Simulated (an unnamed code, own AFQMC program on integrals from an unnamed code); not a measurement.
# The germanium atom (triplet): quantum Monte Carlo beside coupled cluster, def2-TZVP

How near does AFQMC come to the top of the ladder for the germanium atom (triplet)?

Computed with the unnamed code, Gaussian basis, and an in-house AFQMC program on its integrals; all values are calculated. Level: def2-TZVP, frozen cores.

Plan: Full CI; PBE (unrestricted); r2SCAN (unrestricted); PBE0 (unrestricted); B3LYP (unrestricted); CCSD(T) on UHF; wB97M-V (unrestricted); B2PLYP (unrestricted); Full CI; Full CI (quintet); CCSDT(Q) on UHF; Phaseless AFQMC, CISD trial on UHF; Phaseless AFQMC, single-determinant trial on UHF; Free-projection AFQMC, CISD trial on UHF.

## 1. The atom

A free atom, in its lowest state of this spin that the program finds. No spin-orbit coupling is included. The filled d shell of Ge may be among the frozen orbitals whatever the setting's name suggests; the logs give the count.

1 atom, charge 0, spin multiplicity 3.

## 2. Full CI

File in.yaml:

```yaml
crystal:
  periodic: [false, false, false]
  atoms:
    - {symbol: Ge, position_ang: [0.000000, 0.000000, 0.000000]}
basis:
  gaussian: {orbitals: def2-TZVP}
magnetization: {spin_polarized: false, initial_magnetization: 2}
correlation: {method: fci, electrons: outside_noble_gas}
```

Run with:

```bash
dft run in.yaml --threads 1 --pin off --events-out ev --progress --plain --max-ram 15360MiB --backend cuda --devices 0, --max-vram 18GiB
```

Log:

```text
Functional definition: HF
  name "HF"
  cite "Fock, Z. Phys. 61, 126 (1930) doi:10.1007/BF01340294"
  parent pbe
  exchange = exact_x
  correlation = 0
448 factors; integrals over basis functions are off by at most 3.6e-8 eV
mean field evaluation 1: about -56472.0741 eV, gradient 3.5e0 eV
mean field evaluation 2: about -56472.0741 eV, gradient 3.5e0 eV
mean field evaluation 4: about -56472.2555 eV, gradient 8.7e-1 eV
mean field evaluation 8: about -56472.2566 eV, gradient 4.1e-4 eV
mean field evaluation 16: about -56472.2566 eV, gradient 1.5e-3 eV
mean field evaluation 32: about -56472.2565 eV, gradient 1.4e-1 eV
mean field -56472.25661375 eV, -2075.3171522851 hartree, gradient 1.9e-6 eV, S^2 2.000000; 3 other end points of the search recorded, 0 dependent functions left out
14 core orbitals not correlated: weight in the atoms' cores, before any rotation towards them, 1.000 or more for the frozen orbitals, at most 0.000 for the correlated occupied ones
reference -56472.25661375 eV, -2075.3171522851 hartree; 3, 1 occupied and 31, 33 virtual orbitals, 448 factors
state -56474.17689603 eV, -2075.3877213573 hartree
Total energy: -56474.17689603 eV, -2075.3877213573 hartree
```

Run time: 17 s. Hardware: 1 × NVIDIA H100 80GB HBM3 with 1 thread of AMD EPYC 7R13 (Zen 3), shared host; peak host memory 1.6 GiB.

From the report: 39,204 determinants, symmetry B2g.

## 3. PBE (unrestricted)

File in.yaml:

```yaml
crystal:
  periodic: [false, false, false]
  atoms:
    - {symbol: Ge, position_ang: [0.000000, 0.000000, 0.000000]}
basis:
  gaussian: {orbitals: def2-TZVP}
magnetization: {spin_polarized: true, initial_magnetization: 2}
hamiltonian: {xc: {name: PBE}}
output: {orbitals: {seedname: orbitals}}
```

Run with:

```bash
dft run in.yaml --threads 1 --pin off --events-out ev --progress --plain --max-ram 5120MiB --backend cpu
```

Log:

```text
Functional definition: PBE
  name "PBE"
  cite "Perdew, Burke & Ernzerhof, Phys. Rev. Lett. 77, 3865 (1996) doi:10.1103/PhysRevLett.77.3865"
  parent pbe
  parameter kappa = 0.804
  parameter beta = 0.06672455060314922
  exchange = pbe_x(kappa = kappa, mu = beta*pi^2/3)
  correlation = pbe_c(beta = beta)
358 factors; their error is unknown
mean field evaluation 1: about -56507.0556 eV, gradient 1.1e1 eV
mean field evaluation 2: about -56507.0570 eV, gradient 1.2e1 eV
mean field evaluation 4: about -56507.2233 eV, gradient 1.4e-1 eV
mean field evaluation 8: about -56507.2127 eV, gradient 3.0e-5 eV
mean field evaluation 16: about -56507.1301 eV, gradient 3.1e0 eV
mean field -56507.21272198 eV, -2076.6017655683 hartree, gradient 3.0e-5 eV, S^2 2.002052; 1 other end points of the search recorded, 0 dependent functions left out
reference -56507.21274650 eV, -2076.6017664693 hartree; 17, 15 occupied and 31, 33 virtual orbitals, 358 factors
Total energy: -56507.21274650 eV, -2076.6017664693 hartree
```

Wall time 0.57 s (1 thread of AMD EPYC 7R13 (Zen 3), shared host); peak memory 1.6 GiB.

From the report: ⟨S²⟩ of the determinant 2.002 (pure triplet: 2.00).

## 4. r2SCAN (unrestricted)

in.yaml: that of step 3 with these lines changed.

```diff
@@ -7,3 +7,2 @@
 magnetization: {spin_polarized: true, initial_magnetization: 2}
-hamiltonian: {xc: {name: PBE}}
-output: {orbitals: {seedname: orbitals}}
+hamiltonian: {xc: {name: r2SCAN}}
```

Launched as before.

Log:

```text
Functional definition: r2SCAN
  name "r2SCAN"
  cite "Furness, Kaplan, Ning, Perdew & Sun, J. Phys. Chem. Lett. 11, 8208 (2020) doi:10.1021/acs.jpclett.0c02405"
  cite "Furness, Kaplan, Ning, Perdew & Sun, J. Phys. Chem. Lett. 11, 9248 (2020) doi:10.1021/acs.jpclett.0c03077"
  parent r2scan
  parameter k0 = 0.174
  parameter k1 = 0.065
  parameter a1 = 4.9479
  exchange = r2scan_x(k0 = k0, k1 = k1, a1 = a1)
  correlation = r2scan_c
358 factors; their error is unknown
mean field evaluation 1: about -56515.3108 eV, gradient 7.2e0 eV
mean field evaluation 2: about -56515.3725 eV, gradient 6.9e0 eV
mean field evaluation 4: about -56515.4269 eV, gradient 2.1e-1 eV
mean field evaluation 8: about -56515.4191 eV, gradient 1.1e-3 eV
mean field evaluation 16: about -56515.4191 eV, gradient 1.4e-4 eV
mean field evaluation 32: about -56515.4191 eV, gradient 1.1e-5 eV
mean field -56515.41912481 eV, -2076.9033453096 hartree, gradient 1.1e-5 eV, S^2 2.005161; 2 other end points of the search recorded, 0 dependent functions left out
reference -56515.41913234 eV, -2076.9033455864 hartree; 17, 15 occupied and 31, 33 virtual orbitals, 358 factors
Total energy: -56515.41913234 eV, -2076.9033455864 hartree
```

Run time: 2.1 s. Hardware: 1 thread of AMD EPYC 7R13 (Zen 3), shared host; peak memory 1.6 GiB.

From the report: ⟨S²⟩ of the determinant 2.005 (pure triplet: 2.00).

## 5. PBE0 (unrestricted)

in.yaml: that of step 4 with these lines changed.

```diff
@@ -7,2 +7,3 @@
 magnetization: {spin_polarized: true, initial_magnetization: 2}
-hamiltonian: {xc: {name: r2SCAN}}
+hamiltonian: {xc: {name: PBE0}}
+output: {orbitals: {seedname: orbitals}}
```

Same command.

Log:

```text
Functional definition: PBE0
  name "PBE0"
  cite "Adamo & Barone, J. Chem. Phys. 110, 6158 (1999) doi:10.1063/1.478522"
  cite "Perdew, Burke & Ernzerhof, Phys. Rev. Lett. 77, 3865 (1996) doi:10.1103/PhysRevLett.77.3865"
  parent pbe
  parameter a = 0.25
  parameter kappa = 0.804
  parameter beta = 0.06672455060314922
  exchange = (1 - a)*pbe_x(kappa = kappa, mu = beta*pi^2/3) + a*exact_x
  correlation = pbe_c(beta = beta)
319 factors; integrals over basis functions are off by at most 6.7e-5 eV
mean field evaluation 1: about -56508.5913 eV, gradient 6.1e0 eV
mean field evaluation 2: about -56508.6340 eV, gradient 5.3e0 eV
mean field evaluation 4: about -56508.6654 eV, gradient 1.1e-1 eV
mean field evaluation 8: about -56508.6657 eV, gradient 5.8e-4 eV
mean field -56508.66569257 eV, -2076.6551612528 hartree, gradient 4.7e-5 eV, S^2 2.003394; 0 other end points of the search recorded, 0 dependent functions left out
reference -56508.66571097 eV, -2076.6551619289 hartree; 17, 15 occupied and 31, 33 virtual orbitals, 319 factors
Total energy: -56508.66571097 eV, -2076.6551619289 hartree
```

Wall time 0.6 s (1 thread of AMD EPYC 7R13 (Zen 3), shared host); peak memory 1.6 GiB.

From the report: ⟨S²⟩ of the determinant 2.003 (pure triplet: 2.00).

## 6. B3LYP (unrestricted)

in.yaml: that of step 5 with these lines changed.

```diff
@@ -7,3 +7,2 @@
 magnetization: {spin_polarized: true, initial_magnetization: 2}
-hamiltonian: {xc: {name: PBE0}}
-output: {orbitals: {seedname: orbitals}}
+hamiltonian: {xc: {name: B3LYP}}
```

The command is unchanged.

Log:

```text
Functional definition: B3LYP
  name "B3LYP"
  cite "Stephens, Devlin, Chabalowski & Frisch, J. Phys. Chem. 98, 11623 (1994) doi:10.1021/j100096a001"
  cite "Becke, Phys. Rev. A 38, 3098 (1988) doi:10.1103/PhysRevA.38.3098"
  cite "Lee, Yang & Parr, Phys. Rev. B 37, 785 (1988) doi:10.1103/PhysRevB.37.785"
  cite "Vosko, Wilk & Nusair, Can. J. Phys. 58, 1200 (1980) doi:10.1139/p80-159"
  parameter a0 = 0.2
  parameter ax = 0.72
  parameter ac = 0.81
  exchange = (1 - a0 - ax)*slater_x + ax*b88_x + a0*exact_x
  correlation = (1 - ac)*vwn_rpa_c + ac*lyp_c
319 factors; integrals over basis functions are off by at most 6.7e-5 eV
mean field evaluation 1: about -56517.0072 eV, gradient 7.6e0 eV
mean field evaluation 2: about -56517.0440 eV, gradient 7.2e0 eV
mean field evaluation 4: about -56517.1003 eV, gradient 1.1e-1 eV
mean field evaluation 8: about -56517.1005 eV, gradient 3.4e-4 eV
mean field evaluation 16: about -56517.1005 eV, gradient 1.1e-4 eV
mean field -56517.10049475 eV, -2076.9651345155 hartree, gradient 2.5e-5 eV, S^2 2.002208; 1 other end points of the search recorded, 0 dependent functions left out
reference -56517.10064277 eV, -2076.9651399550 hartree; 17, 15 occupied and 31, 33 virtual orbitals, 319 factors
Total energy: -56517.10064277 eV, -2076.9651399550 hartree
```

Run time: 0.94 s. Hardware: 1 thread of AMD EPYC 7R13 (Zen 3), shared host; peak memory 1.6 GiB.

From the report: ⟨S²⟩ of the determinant 2.002 (pure triplet: 2.00).

## 7. CCSD(T) on UHF

in.yaml: that of step 6 with these lines changed.

```diff
@@ -7,2 +7,2 @@
 magnetization: {spin_polarized: true, initial_magnetization: 2}
-hamiltonian: {xc: {name: B3LYP}}
+correlation: {method: ccsd_t, electrons: outside_noble_gas, hamiltonian_folder: ham}
```

Run with:

```bash
dft run in.yaml --threads 1 --pin off --events-out ev --progress --plain --max-ram 15360MiB --backend cuda --devices 0, --max-vram 18GiB
```

Log:

```text
Functional definition: HF
  name "HF"
  cite "Fock, Z. Phys. 61, 126 (1930) doi:10.1007/BF01340294"
  parent pbe
  exchange = exact_x
  correlation = 0
319 factors; integrals over basis functions are off by at most 6.7e-5 eV
mean field evaluation 1: about -56472.1719 eV, gradient 3.9e0 eV
mean field evaluation 2: about -56472.1722 eV, gradient 3.9e0 eV
mean field evaluation 4: about -56472.3609 eV, gradient 2.2e-1 eV
mean field evaluation 8: about -56472.3614 eV, gradient 9.6e-7 eV
mean field evaluation 16: about -56472.3613 eV, gradient 9.9e-2 eV
mean field evaluation 32: about -56472.3614 eV, gradient 4.0e-7 eV
mean field evaluation 64: about -56472.1724 eV, gradient 3.9e0 eV
mean field -56472.36138628 eV, -2075.3210026043 hartree, gradient 1.0e-6 eV, S^2 2.011237; 4 other end points of the search recorded, 0 dependent functions left out
14 core orbitals not correlated: weight in the atoms' cores, before any rotation towards them, 1.000 or more for the frozen orbitals, at most 0.000 for the correlated occupied ones
reference -56472.36138628 eV, -2075.3210026043 hartree; 3, 1 occupied and 31, 33 virtual orbitals, 319 factors
second order -1.35885533 eV of doubles, -0.00000000 eV of singles
cycle   1  -1.64187351 eV  change   -2.8e-1 eV  update   4.8e-2
cycle   2  -1.75462444 eV  change   -1.1e-1 eV  update   1.8e-2
cycle   3  -1.76194022 eV  change   -7.3e-3 eV  update   4.4e-3
cycle   4  -1.76303229 eV  change   -1.1e-3 eV  update   8.6e-4
cycle   5  -1.76267410 eV  change    3.6e-4 eV  update   1.5e-4
cycle   6  -1.76284735 eV  change   -1.7e-4 eV  update   3.3e-5
cycle   7  -1.76280180 eV  change    4.6e-5 eV  update   6.3e-6
cycle   8  -1.76281057 eV  change   -8.8e-6 eV  update   1.3e-6
cycle   9  -1.76281002 eV  change    5.5e-7 eV  update   2.5e-7
perturbative correction -0.04916083 eV, -0.0018066271 hartree
Total energy: -56474.17335713 eV, -2075.3875913049 hartree
```

It took 4.4 s on 1 × NVIDIA H100 80GB HBM3 with 1 thread of AMD EPYC 7R13 (Zen 3), shared host; peak host memory 1.6 GiB.

From the report: ⟨S²⟩ of the determinant 2.011 (pure triplet: 2.00); correlation -1.8120 eV; T1 0.009; largest double amplitude 0.10.

This run also writes the integrals to the folder ham.

## 8. wB97M-V (unrestricted)

File in.yaml:

```yaml
crystal:
  periodic: [false, false, false]
  atoms:
    - {symbol: Ge, position_ang: [0.000000, 0.000000, 0.000000]}
basis:
  gaussian: {orbitals: def2-TZVP}
magnetization: {spin_polarized: true, initial_magnetization: 2}
hamiltonian: {xc: {name: wB97M-V}}
output: {orbitals: {seedname: orbitals}}
```

Run with:

```bash
dft run in.yaml --threads 1 --pin off --events-out ev --progress --plain --max-ram 5120MiB --backend cpu
```

Log:

```text
Functional definition: wB97M-V
  name "wB97M-V"
  cite "Mardirossian & Head-Gordon, J. Chem. Phys. 144, 214110 (2016) doi:10.1063/1.4952647"
  cite "Becke, J. Chem. Phys. 107, 8554 (1997) doi:10.1063/1.475007"
  cite "Vydrov & Van Voorhis, J. Chem. Phys. 133, 244103 (2010) doi:10.1063/1.3521275"
  # Of w^i u^j: cxij and so on, Table III.
  parameter omega = 0.3/bohr
  parameter cx = 0.15
  parameter cx01 = 1.007
  parameter cx10 = 0.259
  parameter css00 = 0.443
  parameter css04 = -1.437
  parameter css10 = -4.535
  parameter css20 = -3.390
  parameter css43 = 4.278
  parameter cos00 = 1.000
  parameter cos10 = 1.358
  parameter cos20 = 2.924
  parameter cos21 = -8.812
  parameter cos60 = -1.390
  parameter cos61 = 9.142
  parameter b = 6.0
  parameter c = 0.01
  gx(w, u) = 1 - cx + cx01*u + cx10*w
  gss(w, u) = css00 + css04*u^4 + css10*w + css20*w^2 + css43*w^4*u^3
  gos(w, u) = cos00 + cos10*w + (cos20 + cos21*u)*w^2 + (cos60 + cos61*u)*w^6
  exchange = spin_sum(e_x_unif_sr(omega)*gx(b97_w, b97_u_x)) + cx*exact_x_sr(omega) + exact_x_lr(omega)
  correlation = spin_sum(e_c_pw_mod_same_spin*gss(b97_w, b97_u_same))
      + integral(e_c_pw_mod_opposite_spin*gos(b97_w_opposite, b97_u_opposite)) + vv10(b, c)
319 factors; integrals over basis functions are off by at most 6.7e-5 eV
64 factors; integrals over basis functions are off by at most 1.4e-4 eV
mean field evaluation 1: about -56512.6807 eV, gradient 6.2e0 eV
mean field evaluation 2: about -56512.7345 eV, gradient 5.2e0 eV
mean field evaluation 4: about -56512.7676 eV, gradient 5.4e-2 eV
mean field evaluation 8: about -56512.7676 eV, gradient 6.5e-4 eV
mean field -56512.76762837 eV, -2076.8059046128 hartree, gradient 1.3e-5 eV, S^2 2.002644; 0 other end points of the search recorded, 0 dependent functions left out
reference -56512.76764997 eV, -2076.8059054066 hartree; 17, 15 occupied and 31, 33 virtual orbitals, 319 factors
Total energy: -56512.76764997 eV, -2076.8059054066 hartree
```

Run time: 1.8 s. Hardware: 1 thread of AMD EPYC 7R13 (Zen 3), shared host; peak memory 1.6 GiB.

From the report: ⟨S²⟩ of the determinant 2.003 (pure triplet: 2.00).

## 9. B2PLYP (unrestricted)

in.yaml: that of step 8 with these lines changed.

```diff
@@ -7,3 +7,3 @@
 magnetization: {spin_polarized: true, initial_magnetization: 2}
-hamiltonian: {xc: {name: wB97M-V}}
-output: {orbitals: {seedname: orbitals}}
+hamiltonian: {xc: {name: B2PLYP}}
+correlation: {electrons: outside_noble_gas}
```

Launched as before.

Log:

```text
Functional definition: B2PLYP
  name "B2PLYP"
  cite "Grimme, J. Chem. Phys. 124, 034108 (2006) doi:10.1063/1.2148954"
  cite "Becke, Phys. Rev. A 38, 3098 (1988) doi:10.1103/PhysRevA.38.3098"
  cite "Lee, Yang & Parr, Phys. Rev. B 37, 785 (1988) doi:10.1103/PhysRevB.37.785"
  parameter a = 0.53
  parameter c = 0.27
  exchange = (1 - a)*b88_x + a*exact_x
  correlation = (1 - c)*lyp_c + c*(mp2_os + mp2_ss)
319 factors; integrals over basis functions are off by at most 6.7e-5 eV
mean field evaluation 1: about -56504.1103 eV, gradient 4.0e0 eV
mean field evaluation 2: about -56504.1108 eV, gradient 4.0e0 eV
mean field evaluation 4: about -56504.1844 eV, gradient 7.0e-1 eV
mean field evaluation 8: about -56504.1856 eV, gradient 8.1e-4 eV
mean field -56504.18560553 eV, -2076.4905210906 hartree, gradient 6.7e-6 eV, S^2 2.004737; 0 other end points of the search recorded, 0 dependent functions left out
14 core orbitals not correlated: weight in the atoms' cores, before any rotation towards them, 1.000 or more for the frozen orbitals, at most 0.000 for the correlated occupied ones
reference -56504.18569910 eV, -2076.4905245293 hartree; 3, 1 occupied and 31, 33 virtual orbitals, 319 factors
second order -1.71531832 eV of doubles, -0.00000000 eV of singles
Total energy: -56504.64883505 eV, -2076.5075444614 hartree
```

Run time: 0.64 s. Hardware: 1 thread of AMD EPYC 7R13 (Zen 3), shared host; peak memory 1.6 GiB.

From the report: ⟨S²⟩ of the determinant 2.005 (pure triplet: 2.00).

## 10. Full CI

File in.yaml:

```yaml
hamiltonian:
  integrals:
    folder: ../ham
correlation: {method: fci}
```

Run with:

```bash
dft run in.yaml --threads 1 --pin off --events-out ev --progress --plain --max-ram 15360MiB --backend cuda --devices 0, --max-vram 18GiB
```

Log:

```text
Functional definition: HF
  name "HF"
  cite "Fock, Z. Phys. 61, 126 (1930) doi:10.1007/BF01340294"
  parent pbe
  exchange = exact_x
  correlation = 0
reference -56472.36138628 eV, -2075.3210026043 hartree; 3, 1 occupied and 31, 33 virtual orbitals, 319 factors
state -56474.18817211 eV, -2075.3881357455 hartree
Total energy: -56474.18817211 eV, -2075.3881357455 hartree
```

It took 17 s on 1 × NVIDIA H100 80GB HBM3 with 1 thread of AMD EPYC 7R13 (Zen 3), shared host; peak host memory 1.6 GiB.

From the report: 25,432 determinants.

## 11. Full CI (quintet)

File in.yaml:

```yaml
crystal:
  periodic: [false, false, false]
  atoms:
    - {symbol: Ge, position_ang: [0.000000, 0.000000, 0.000000]}
basis:
  gaussian: {orbitals: def2-TZVP}
magnetization: {spin_polarized: false, initial_magnetization: 4}
correlation: {method: fci, electrons: outside_noble_gas}
```

Launched as before.

Log:

```text
Functional definition: HF
  name "HF"
  cite "Fock, Z. Phys. 61, 126 (1930) doi:10.1007/BF01340294"
  parent pbe
  exchange = exact_x
  correlation = 0
448 factors; integrals over basis functions are off by at most 3.6e-8 eV
mean field evaluation 1: about -56468.2114 eV, gradient 8.9e0 eV
mean field evaluation 2: about -56468.2114 eV, gradient 8.9e0 eV
mean field evaluation 4: about -56469.1095 eV, gradient 9.4e-1 eV
mean field evaluation 8: about -56469.1132 eV, gradient 7.8e-5 eV
mean field -56469.11315209 eV, -2075.2016321997 hartree, gradient 9.2e-6 eV, S^2 6.000000; 0 other end points of the search recorded, 0 dependent functions left out
mean field evaluation 16: about -56469.1725 eV, gradient 7.4e-1 eV
14 core orbitals not correlated: weight in the atoms' cores, before any rotation towards them, 1.000 or more for the frozen orbitals, at most 0.000 for the correlated occupied ones
reference -56469.11315209 eV, -2075.2016321997 hartree; 4, 0 occupied and 30, 34 virtual orbitals, 448 factors
state -56469.79128833 eV, -2075.2265532467 hartree
Total energy: -56469.79128833 eV, -2075.2265532467 hartree
```

Run time: 13 s. Hardware: 1 × NVIDIA H100 80GB HBM3 with 1 thread of AMD EPYC 7R13 (Zen 3), shared host; peak host memory 1.6 GiB.

From the report: 5,922 determinants, symmetry Au.

## 12. CCSDT(Q) on UHF

File in.yaml:

```yaml
crystal:
  periodic: [false, false, false]
  atoms:
    - {symbol: Ge, position_ang: [0.000000, 0.000000, 0.000000]}
basis:
  gaussian: {orbitals: def2-TZVP}
magnetization: {spin_polarized: true, initial_magnetization: 2}
correlation: {method: ccsdt_q, electrons: outside_noble_gas}
```

Same command.

Log:

```text
Functional definition: HF
  name "HF"
  cite "Fock, Z. Phys. 61, 126 (1930) doi:10.1007/BF01340294"
  parent pbe
  exchange = exact_x
  correlation = 0
448 factors; integrals over basis functions are off by at most 3.6e-8 eV
mean field evaluation 1: about -56472.1715 eV, gradient 3.9e0 eV
mean field evaluation 2: about -56472.1722 eV, gradient 3.9e0 eV
mean field evaluation 4: about -56472.3609 eV, gradient 2.2e-1 eV
mean field evaluation 8: about -56472.3614 eV, gradient 8.5e-7 eV
mean field evaluation 16: about -56472.3613 eV, gradient 9.7e-2 eV
mean field evaluation 32: about -56472.3614 eV, gradient 4.4e-7 eV
mean field evaluation 64: about -56472.1725 eV, gradient 3.9e0 eV
mean field -56472.36138672 eV, -2075.3210026205 hartree, gradient 1.0e-6 eV, S^2 2.011237; 4 other end points of the search recorded, 0 dependent functions left out
14 core orbitals not correlated: weight in the atoms' cores, before any rotation towards them, 1.000 or more for the frozen orbitals, at most 0.000 for the correlated occupied ones
reference -56472.36138672 eV, -2075.3210026205 hartree; 3, 1 occupied and 31, 33 virtual orbitals, 448 factors
second order -1.35885770 eV of doubles, -0.00000000 eV of singles
cycle   1  -1.64187270 eV  change   -2.8e-1 eV  update   5.2e-2
cycle   2  -1.82053955 eV  change   -1.8e-1 eV  update   2.3e-2
cycle   3  -1.82401391 eV  change   -3.5e-3 eV  update   4.0e-3
cycle   4  -1.82642921 eV  change   -2.4e-3 eV  update   1.0e-3
cycle   5  -1.82542665 eV  change    1.0e-3 eV  update   3.1e-4
cycle   6  -1.82554057 eV  change   -1.1e-4 eV  update   6.8e-5
cycle   7  -1.82554195 eV  change   -1.4e-6 eV  update   1.5e-5
cycle   8  -1.82553774 eV  change    4.2e-6 eV  update   3.6e-6
cycle   9  -1.82554010 eV  change   -2.4e-6 eV  update   1.4e-6
cycle  10  -1.82553953 eV  change    5.7e-7 eV  update   5.7e-7
cycle  11  -1.82553948 eV  change    5.0e-8 eV  update   1.7e-7
perturbative correction -0.00099781 eV, -0.0000366689 hartree
Total energy: -56474.18792401 eV, -2075.3881266280 hartree
```

Run time: 4.7 s. Hardware: 1 × NVIDIA H100 80GB HBM3 with 1 thread of AMD EPYC 7R13 (Zen 3), shared host; peak host memory 1.6 GiB.

From the report: ⟨S²⟩ of the determinant 2.011 (pure triplet: 2.00); correlation -1.8265 eV; T1 0.009; largest double amplitude 0.10.

(Continued in part 2 of 2.)
